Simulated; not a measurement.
# TiO2: magnetic order and moments, part 2 of 2

This session on TiO2 sets out to find which magnetic order is lowest.

DFT r2SCAN, scalar-relativistic, plane waves, PAW for the base; runs at other levels say so in their headings and inputs. Earlier steps stand in the parts before. Steps at another level of theory say so in their titles or inputs.

## 4. Start: antiferromagnetic in the cell, signs +-

File input.yaml:

```yaml
crystal:
  lattice:
    - [2.706034, -2.706655, 0.0]
    - [2.706034, 2.706655, 0.0]
    - [-2.633531, 0.0, 4.796637]
  atoms:
    - { symbol: Ti, position: [0.13411, 0.86589, 0.25], spin: 1.0 }
    - { symbol: Ti, position: [0.86589, 0.13411, 0.75], spin: -1.0 }
    - { symbol: O, position: [0.331221, 0.088755, 0.667149] }
    - { symbol: O, position: [0.668779, 0.911245, 0.332851] }
    - { symbol: O, position: [0.911245, 0.668779, 0.832851] }
    - { symbol: O, position: [0.088755, 0.331221, 0.167149] }
basis:
  ecutwfc: 500
kpoints:
  mp_grid: { grid: [8, 8, 6] }
hamiltonian:
  xc: r2scan
scf:
  occupations: { method: gaussian, width: 0.02 }
output:
  forces: true
  stress: true
  eigenvalues: true
  populations: true
magnetization:
  spin_polarized: true
```

The run is started by

```console
> dft run input.yaml --threads 1 --pin off --max-ram 2560MiB --backend cpu --events-out ev --progress --plain --runs-dir out
```

What it wrote:

```text
Warning: RAYON_NUM_THREADS=1 ignored (pool sized by the plan → 1); use --threads N
Engine: dft, x86_64-unknown-linux-gnu
Pseudopotentials: kind: paw
Pseudopotential: Ti, paw, valence charge 12, recommended cutoff 500 eV (meta_gga), Ti.paw
Pseudopotential: O, paw, valence charge 6, recommended cutoff 500 eV (meta_gga), O.paw
Functional definition: r2SCAN
  parameter k0 = 0.174
  parameter k1 = 0.065
  parameter a1 = 4.9479
  exchange = r2scan_x(k0 = k0, k1 = k1, a1 = a1)
  correlation = r2scan_c
Crystal: 6 atoms, lattice volume = 70.264 Å³
Basis set: ecut = 500 eV, 1741 PW (Γ), exchange–correlation on 120×120×160 points (64 copies of the dense FFT grid, shifted against one another)
Bands: 31, of which v1, the nominal top of the filled ones, is band 24 counted from 1 (23 counted from 0)
Symmetry: 2 space group operations
Space group: C2 (ITA 5), of the structure as read, at distance tolerance 4.1e-5 Å
Magnetic group: BNS 15.88 (UNI 95), of the structure as read, at distance tolerance 4.1e-5 Å
k-points: 114 of 384 (time reversal used)
Non-local potential: Ti, projectors of the file, l = 0: 3, l = 1: 2, l = 2: 3, l = 3: 1
Non-local potential: O, projectors of the file, l = 0: 2, l = 1: 2, l = 2: 1
PAW form: soft (Blöchl's): semilocal exchange-correlation on the pseudo side does not see the compensation charge
PAW frozen core: Ti, regenerated for the run's functional (the file was generated under x = pbe(κ = 0.804, μ = 0.2195149727645171), c = pbe(β = 0.06672455060314922))
PAW frozen core: O, regenerated for the run's functional (the file was generated under x = pbe(κ = 0.804, μ = 0.2195149727645171), c = pbe(β = 0.06672455060314922))
PAW one-centre angular grid: Ti, 590 points (default); XC on 160 Gauss nodes
PAW one-centre angular grid: O, 302 points (default); XC on 160 Gauss nodes
Initial density: superposition of atomic densities (chi_scale 0.1, normalization cell, long waves kept (reshape's long-wave potential 0.00 eV rms))
Starting moments: Σ|m| = 2 μB on 2 of 6 sites
Starting magnetic order: antiferromagnet; an inversion exchanges its spin sublattices: spin-degenerate at every k-point
Initial wavefunctions: pseudopotential atomic-orbital guess
Functional: x = r2scan, c = r2scan; τ floored in thin density (d = 2e-4 eV/Å³)
SCF iter   1: F=—  HF=-7292.829218 eV  |F-HF|=—  |Δ(HF+E_count)|=         —  Δρ=4.64e-2 (↑4.64e-2 ↓4.64e-2)  dr2=3.77e0  dr2_τ=1.93e-1  dr2_m=5.72e-1  M=0.000 μB ∫|m|=0.583 μB  β_m=0.30  ethr=3.10e-3  ⟨swp⟩=6.1  Hψ=29188  notcnv=0
Mixer restart at iter 1: flushing history
preconditioner: auto → Resta (q_TF=auto, 2.560 Å⁻¹)  ε∞=6.2  [insulator: Δε(μ)=2.490 eV  Ē_g=10.986 eV  σ=0.020 eV  W_gap=1.00  n_scr=18 (ndim 8)  ℏωp=25.1 eV  f_vac=0.000  D(μ)=0.00/eV (n_scr^D=0)  ε∞_Penn≈6.2]
spin=Collinear: Resta preconditioning applied to the charge; magnetization (m = ρ↑ − ρ↓) channel mixes plain (no charge-response kernel on spin).
SCF iter   2: F=—  HF=-7292.294234 eV  |F-HF|=—  |Δ(HF+E_count)|=   5.35e-1  Δρ=3.07e-2 (↑3.07e-2 ↓3.07e-2)  dr2=1.24e0  dr2_τ=2.09e-2  dr2_m=3.13e-1  M=0.000 μB ∫|m|=0.522 μB  β_m=0.30  ethr=3.10e-3  ⟨swp⟩=2.9  Hψ=13619  notcnv=0  defer=252  κ⁻¹=1.0e0(r=1)
SCF iter   3: F=—  HF=-7292.375733 eV  |F-HF|=—  |Δ(HF+E_count)|=   8.15e-2  Δρ=1.94e-2 (↑1.94e-2 ↓1.94e-2)  dr2=4.35e-1  dr2_τ=7.40e-3  dr2_m=1.18e-1  M=0.000 μB ∫|m|=0.372 μB  β_m=0.30  ethr=2.59e-3  ⟨swp⟩=2.0  Hψ=11030  notcnv=0  defer=252  κ⁻¹=7.8e-2(r=2)
SCF iter   4: F=—  HF=-7292.556957 eV  |F-HF|=—  |Δ(HF+E_count)|=   1.81e-1  Δρ=9.64e-3 (↑9.64e-3 ↓9.64e-3)  dr2=1.39e-1  dr2_τ=1.94e-3  dr2_m=2.77e-2  M=0.000 μB ∫|m|=0.205 μB  β_m=0.30  ethr=9.06e-4  ⟨swp⟩=2.0  Hψ=8692  notcnv=0  defer=252  κ⁻¹=2.6e-2(r=3)
SCF iter   5: F=—  HF=-7292.600986 eV  |F-HF|=—  |Δ(HF+E_count)|=         —  Δρ=2.92e-3 (↑2.92e-3 ↓2.92e-3)  dr2=1.26e-2  dr2_τ=3.18e-4  dr2_m=1.62e-3  M=0.000 μB ∫|m|=0.042 μB  β_m=0.30  ethr=2.90e-4  ⟨swp⟩=2.0  Hψ=11154  notcnv=0  defer=252
Mixer restart at iter 5: flushing history
SCF iter   6: F=—  HF=-7292.605226 eV  |F-HF|=—  |Δ(HF+E_count)|=   4.24e-3  Δρ=2.24e-3 (↑2.24e-3 ↓2.24e-3)  dr2=8.15e-3  dr2_τ=1.88e-4  dr2_m=8.85e-4  M=0.000 μB ∫|m|=0.031 μB  β_m=0.30  ethr=2.62e-5  ⟨swp⟩=2.1  Hψ=10042  notcnv=0  defer=230  κ⁻¹=1.0e0(r=1)
SCF iter   7: F=—  HF=-7292.613215 eV  |F-HF|=—  |Δ(HF+E_count)|=   7.99e-3  Δρ=5.62e-4 (↑5.62e-4 ↓5.62e-4)  dr2=7.67e-4  dr2_τ=1.90e-5  dr2_m=4.22e-5  M=0.000 μB ∫|m|=0.009 μB  β_m=0.30  ethr=1.70e-5  ⟨swp⟩=3.0  Hψ=13906  notcnv=0  defer=230  κ⁻¹=1.6e-2(r=2)
SCF iter   8: F=—  HF=-7292.613383 eV  |F-HF|=—  |Δ(HF+E_count)|=   1.68e-4  Δρ=4.60e-4 (↑4.60e-4 ↓4.60e-4)  dr2=2.68e-4  dr2_τ=7.20e-6  dr2_m=2.70e-5  M=0.000 μB ∫|m|=0.004 μB  β_m=0.30  ethr=1.60e-6  ⟨swp⟩=2.4  Hψ=9580  notcnv=0  defer=230  κ⁻¹=7.9e-3(r=3)
SCF iter   9: F=—  HF=-7292.613395 eV  |F-HF|=—  |Δ(HF+E_count)|=   1.19e-5  Δρ=1.95e-4 (↑1.95e-4 ↓1.95e-4)  dr2=4.65e-5  dr2_τ=1.23e-6  dr2_m=4.41e-6  M=0.000 μB ∫|m|=0.001 μB  β_m=0.30  ethr=5.59e-7  ⟨swp⟩=2.3  Hψ=11890  notcnv=0  defer=230  κ⁻¹=2.8e-3(r=4)
SCF iter  10: F=—  HF=-7292.613441 eV  |F-HF|=—  |Δ(HF+E_count)|=   4.59e-5  Δρ=7.31e-5 (↑7.31e-5 ↓7.31e-5)  dr2=6.21e-6  dr2_τ=2.30e-7  dr2_m=4.19e-7  M=0.000 μB ∫|m|=0.001 μB  β_m=0.30  ethr=9.69e-8  ⟨swp⟩=2.5  Hψ=12100  notcnv=0  defer=230  κ⁻¹=2.1e-4(r=5)
SCF iter  11: F=—  HF=-7292.613447 eV  |F-HF|=—  |Δ(HF+E_count)|=   5.82e-6  Δρ=3.72e-5 (↑3.72e-5 ↓3.72e-5)  dr2=1.34e-6  dr2_τ=4.57e-8  dr2_m=1.55e-7  M=0.000 μB ∫|m|=0.000 μB  β_m=0.30  ethr=1.29e-8  ⟨swp⟩=2.0  Hψ=9289  notcnv=0  defer=230  κ⁻¹=2.0e-5(r=6)
SCF iter  12: F=—  HF=-7292.613448 eV  |F-HF|=—  |Δ(HF+E_count)|=   6.92e-7  Δρ=7.99e-6 (↑7.99e-6 ↓7.99e-6)  dr2=8.14e-8  dr2_τ=2.86e-9  dr2_m=1.25e-8  M=0.000 μB ∫|m|=0.000 μB  β_m=0.30  ethr=2.79e-9  ⟨swp⟩=2.9  Hψ=12592  notcnv=0  defer=230  κ⁻¹=2.2e-6(r=7)
SCF iter  13: F=—  HF=-7292.613448 eV  |F-HF|=—  |Δ(HF+E_count)|=   5.33e-8  Δρ=4.35e-6 (↑4.35e-6 ↓4.35e-6)  dr2=1.36e-8  dr2_τ=8.54e-10  dr2_m=4.71e-9  M=0.000 μB ∫|m|=0.000 μB  β_m=0.30  ethr=1.70e-10  ⟨swp⟩=2.0  Hψ=12445  notcnv=0  defer=230  κ⁻¹=2.0e-6(r=8)
SCF iter  14: F=—  HF=-7292.613448 eV  |F-HF|=—  |Δ(HF+E_count)|=   6.73e-8  Δρ=2.72e-6 (↑2.72e-6 ↓2.72e-6)  dr2=7.29e-9  dr2_τ=2.44e-10  dr2_m=2.10e-9  M=0.000 μB ∫|m|=0.000 μB  β_m=0.30  ethr=2.83e-11  ⟨swp⟩=2.0  Hψ=12536  notcnv=0  defer=230  κ⁻¹=1.1e-7(r=8)
SCF iter  15: F=—  HF=-7292.613448 eV  |F-HF|=—  |Δ(HF+E_count)|=   2.53e-8  Δρ=1.45e-6 (↑1.45e-6 ↓1.45e-6)  dr2=2.33e-9  dr2_τ=4.98e-11  dr2_m=6.71e-10  M=0.000 μB ∫|m|=0.000 μB  β_m=0.30  ethr=1.52e-11  ⟨swp⟩=2.0  Hψ=9216  notcnv=0  defer=230  κ⁻¹=1.4e-6(r=8)
SCF iter  16: F=—  HF=-7292.613448 eV  |F-HF|=—  |Δ(HF+E_count)|=   3.10e-9  Δρ=4.37e-7 (↑4.37e-7 ↓4.37e-7)  dr2=2.28e-10  dr2_τ=8.53e-12  dr2_m=1.12e-11  M=0.000 μB ∫|m|=0.000 μB  β_m=0.30  ethr=4.85e-12  ⟨swp⟩=2.7  Hψ=13506  notcnv=0  defer=230  κ⁻¹=6.4e-8(r=8)
SCF iter  17: F=-7292.613448 eV  HF=-7292.613448 eV  |F-HF|=2.18e-11  |Δ(HF+E_count)|=   1.14e-9  Δρ=1.68e-7 (↑1.68e-7 ↓1.68e-7)  dr2=6.65e-11  dr2_τ=1.04e-12  dr2_m=2.88e-12  M=0.000 μB ∫|m|=0.000 μB  ethr=1.00e-12  ⟨swp⟩=6.5  Hψ=21725  notcnv=0
SCF 1 converged in 17 iterations: F = -7292.613448 eV  dr2 = 6.65e-11
WARN: the starting moments were not kept: the SCF closed with an absolute magnetisation of 2.1e-6 μB, where they sum to 2 μB in size (2 sites). That is at most 0.1 of that sum. Measured as dr2_m measures the in/out step, that magnetisation stands 1.1e-12 eV from none, at or under the dr2_threshold of 1.0e-7 eV: it is no larger than a step whose dr2_m would equal this threshold. The system may hold no moment; this SCF shows only that its start led to no more than that. To try another start: raise the starting moments (crystal.atoms[].spin, magnetization.per_species, magnetization.initial_magnetization, or on a non-collinear deck that types none of these the spinor_matrix: blocks that start its atoms; where the total moment is fixed, keep their sum and leave initial_magnetization as it is; typed ones take the place of any that the run laid by itself, positive ones on a crystal's lanthanoids without a Hubbard term where scf.initial_density.shell_occupations: [] is typed) or, if the notice of its spin-set hold's release reads "site moments contracting" or "site moments show no strong build", lengthen the hold (scf.mixing.spin_hold: { on: { confirm: 4 } }). Each may lead to a state that holds a moment. A second SCF, from the converged charge density, with the starting moments and any scf.initial_density.shell_occupations laid on it anew, would have followed, and was not run: the deck does not ask for one (magnetization.retry_lost_moments is false, the default). To let it run, set magnetization.retry_lost_moments: true and run the deck again, where that key's refused combinations let it; where memory then withholds it, that run's warning says so.
SCF converged after 17 iterations
Magnetization: 0.0000 μB (24.0000 up, 24.0000 down)
Absolute magnetization: 0.0000 μB (∫|ρ↑−ρ↓|, with the PAW one-centre terms)
Spin contamination: 0.0000 ħ² per cell (⟨S²⟩ above its minimum at these occupations)
Per-site moments (μB) at R_I (Å): [(1.0372083033460451e-7, 0.7975439500388626), (-1.0399636761846467e-7, 0.7975439500388626), (-3.0138249413122505e-7, 0.7975439500388627), (3.016346180861557e-7, 0.7975439500388626), (-3.013824939957966e-7, 0.7975439500388626), (3.0163461817414654e-7, 0.7975439500388628)]
Free energy (F): -7292.613448 eV
Harris-Foulkes:  -7292.613448 eV  (|F-HF|=2.18e-11)
Internal energy: -7292.613448 eV  (E = F + TS)
E sigma→0 (E₀):  -7292.613448 eV
Fermi energy:    7.773687 eV
--- Per-component energies (eV) ---
  E_band       = -524.902942
  E_kinetic    = 1247.022820
  E_local      = -3603.923524  (includes V_loc(G=0)·N_el)
  E_nonlocal   = 191.666143
  E_hartree    = 1391.748840
  E_xc         = -481.622223
  E_vxc        = -691.836550  (∫ρ·V_xc dr)
  E_paw        = -2746.801620  (= ΣΔE_a)
  E_vpaw       = -497.225876  (= ΣTr[D̂ρ^β])
  E_aug_tail   = 0.004457  (compensation charges beyond the density's cutoff)
  E_vtau       = 45.892174  (kinetic-family band-sum trace: ∫τ·v_τ [+ j·A + Jᵃ·Aᵃ] dr)
  E_ewald      = -3290.073663
  E_core_change = -0.634678  (= ΣΔE_core)
  E_smearing   = -0.000000  (= −TS)
  E_closure    = 0.000000  (closes the sum)
  Σ components = -7292.613448   (vs F -7292.613448, Δ=0.00e0)
--- Forces (eV/Å), atoms counted from 1 ---
  atom   1  Ti     0.00000000     0.06156604     0.00000000
  atom   2  Ti     0.00000000    -0.06156604     0.00000000
  atom   3  O      0.01393120    -0.04722917    -0.22287497
  atom   4  O     -0.01393120     0.04722917     0.22287497
  atom   5  O     -0.01393120    -0.04722917     0.22287497
  atom   6  O      0.01393120     0.04722917    -0.22287497
  max |Σ_I F_I| component: 7.23e-10 eV/Å
--- Stress (GPa, compression-positive) ---
       -6.408414       0.000000      -0.323377
        0.000000      -6.447394       0.000000
       -0.323381       0.000000      -6.237876
  P = ⅓ Tr σ = -6.3646 GPa (-63.646 kbar)
--- Band table (eV; the first three rows and the last of 228) ---
  k-point 0 ↑: bands = ["-52.1760", "-52.1229", "-27.5329", "-27.3145", "-27.3141", "-27.2536", "-27.2512", "-27.1740", "-11.9938", "-11.0229", "-10.9022", "-10.5738", "2.6481", "2.7699", "2.7779", "3.1377", "4.4970", "4.5210", "4.5472", "5.7381", "5.7760", "5.8032", "6.0958", "6.1006", "8.9944", "9.7006", "10.7472", "10.7579", "10.7888", "10.8000", "11.6882"]
  k-point 1 ↑: bands = ["-52.1724", "-52.1265", "-27.5097", "-27.3205", "-27.3204", "-27.2479", "-27.2451", "-27.1980", "-11.9192", "-11.0294", "-10.9426", "-10.6115", "2.7221", "2.7908", "2.8039", "3.0102", "4.5248", "4.5342", "4.7567", "5.5717", "5.6014", "5.6240", "6.2296", "6.2325", "9.0387", "9.6501", "10.6508", "10.6641", "10.8908", "10.8982", "11.6037"]
  k-point 2 ↑: bands = ["-52.1628", "-52.1362", "-27.4460", "-27.3308", "-27.3302", "-27.2688", "-27.2352", "-27.2335", "-11.7168", "-11.1832", "-10.9157", "-10.7073", "2.8204", "2.8352", "2.8800", "2.8803", "4.5577", "4.5652", "5.0719", "5.3040", "5.3711", "5.3781", "6.3669", "6.3684", "9.1619", "9.5145", "10.5868", "10.5960", "10.9710", "10.9757", "11.5220"]
  k-point 113 ↓: bands = ["-52.1458", "-52.1458", "-27.4988", "-27.4988", "-27.3618", "-27.3618", "-27.2058", "-27.2058", "-10.7024", "-10.7024", "-10.3948", "-10.3948", "2.1461", "2.1461", "2.3248", "2.3248", "2.8308", "2.8308", "3.9247", "3.9247", "4.5213", "4.5213", "6.5302", "6.5302", "10.1665", "10.1665", "10.6071", "10.6071", "11.6338", "11.6338", "13.2393"]
--- Löwdin populations: 6 sites ---
  site symbol       q [e]    m [muB]
     0     Ti     10.5377     0.0000
     1     Ti     10.5377    -0.0000
     2      O      6.6892    -0.0000
     3      O      6.6892     0.0000
     4      O      6.6892    -0.0000
     5      O      6.6892     0.0000
  spilling = 0.003494 (of n_electrons = 48.000000)
```

It took 2.6 min on 1 thread of AMD EPYC 9R45 (Zen 5), shared host; peak memory 1 GiB.

Read-out: -1215.4356 eV/atom at zero smearing, pressure -6.36 GPa, largest force 0.228 eV/Å and a gap of 2.44 eV on the mesh. The moments have vanished. The log warns that the starting moments were lost.

## 5. The magnetic starts in order of energy

All runs keep the base geometry. Signs run over the atoms with starting moments. Energies are extrapolated to zero smearing. Site moments are spin moments in atom-centred spheres that scale with the neighbour distance.

```csv
start,ends,energy above the lowest (meV/atom),site moments (μB),gap on the mesh (eV),pressure (GPa),CPU time
no spin,non-magnetic (imposed),0.00,none,2.44,-6.4,12 s
large parallel starting moments,non-magnetic,0.00,none over 0.05,2.44,-6.4,40 s
"antiferromagnetic in the cell, signs +-",non-magnetic,0.00,none over 0.05,2.44,-6.4,2.6 min
```

## 6. Magnetic start with U = 1 eV: large parallel starting moments

input.yaml, as its differences from that of step 4:

```diff
@@ -6,4 +6,4 @@
   atoms:
-    - { symbol: Ti, position: [0.13411, 0.86589, 0.25], spin: 1.0 }
-    - { symbol: Ti, position: [0.86589, 0.13411, 0.75], spin: -1.0 }
+    - { symbol: Ti, position: [0.13411, 0.86589, 0.25], spin: 2.5 }
+    - { symbol: Ti, position: [0.86589, 0.13411, 0.75], spin: 2.5 }
     - { symbol: O, position: [0.331221, 0.088755, 0.667149] }
@@ -18,4 +18,5 @@
   xc: r2scan
+  hubbard: { sites: [{ species: Ti, l: d, u_eff: 1.0 }] }
 scf:
-  occupations: { method: gaussian, width: 0.02 }
+  occupations: { method: gaussian, width: 0.05 }
 output:
```

The run is started by

```console
> dft run input.yaml --threads 1 --pin off --max-ram 2560MiB --backend cpu --events-out ev --progress --plain --runs-dir out
```

What it wrote (excerpt; [...] marks lines left out):

```text
Warning: where an SCF of this run starts from atoms to list the orders of its open shells, Ti (sites 0, 1, from 0) starts with 2.00 μB on its 3d shell, in the place of the 2.50 μB that the deck gives it: its open shells can hold no more by Hund's first rule. To start from spheres of the [...]
Warning: RAYON_NUM_THREADS=1 ignored (pool sized by the plan → 1); use --threads N
Ti: projections on atomic orbitals take those of the free atom [Ne] 3s2 3p6 3d2 4s2, of charge +0.00 (hamiltonian.pseudopotentials.projection_atoms); the dataset's partial waves leave at most 4.1e-7 of an orbital's norm unspanned inside its sphere
O: projections on atomic orbitals take those of the free atom [He] 2s2 2p4, of charge +0.00 (hamiltonian.pseudopotentials.projection_atoms); the dataset's partial waves leave at most 1.9e-8 of an orbital's norm unspanned inside its sphere
[...]
[... 4 set-up lines as earlier in the session ...]
[...]
Crystal: 6 atoms, lattice volume = 70.264 Å³
[...]
WARN: the starting moments were not kept: the SCF closed with an absolute magnetisation of 4.0e-6 μB, where they sum to 5 μB in size (2 sites). That is at most 0.1 of that sum. Measured as dr2_m measures the in/out step, that magnetisation stands 3.2e-12 eV from none, at or under the [...]
Free energy (F): -7290.958333 eV
[...]
E sigma→0 (E₀):  -7290.958333 eV
Fermi energy:    7.911816 eV
[...]
--- Forces (eV/Å), atoms counted from 1 ---
  atom   1  Ti     0.00000000     0.08426673     0.00000000
  atom   2  Ti     0.00000000    -0.08426673     0.00000000
  atom   3  O      0.00427218    -0.03907740    -0.23267970
  atom   4  O     -0.00427218     0.03907740     0.23267970
  atom   5  O     -0.00427218    -0.03907740     0.23267970
  atom   6  O      0.00427218     0.03907740    -0.23267970
[...]
--- Stress (GPa, compression-positive) ---
       -5.601560       0.000000      -0.240148
        0.000000      -5.648544       0.000000
       -0.240152       0.000000      -5.586497
  P = ⅓ Tr σ = -5.6122 GPa (-56.122 kbar)
--- Band table (eV; the first three rows and the last of 228) ---
[...]
Occupation matrices written to <dir>
--- Löwdin populations: 6 sites ---
  site symbol       q [e]    m [muB]
     0     Ti     10.5010    -0.0000
     1     Ti     10.5010    -0.0000
     2      O      6.7061     0.0000
     3      O      6.7061     0.0000
     4      O      6.7061     0.0000
     5      O      6.7061     0.0000
  spilling = 0.003619 (of n_electrons = 48.000000)
```

Run time: 83 s. Hardware: 1 thread of AMD EPYC 9R45 (Zen 5), shared host; peak memory 1.4 GiB.

Read-out: -1215.1597 eV/atom at zero smearing, pressure -5.61 GPa, largest force 0.236 eV/Å and a gap of 2.57 eV on the mesh. The moments have vanished. The log warns that the starting moments were lost; that the state wasn't tested for a lower one.

## 7. Results

What follows sums up all 2 parts.

| quantity | value |
| --- | --- |
| magnetic state | non-magnetic from all starts in the table |
| large parallel starting moments with U = 1 eV | pressure -5.6 GPa, gap on the mesh 2.57 eV, moments lost |

In words: No start in the table keeps a moment.
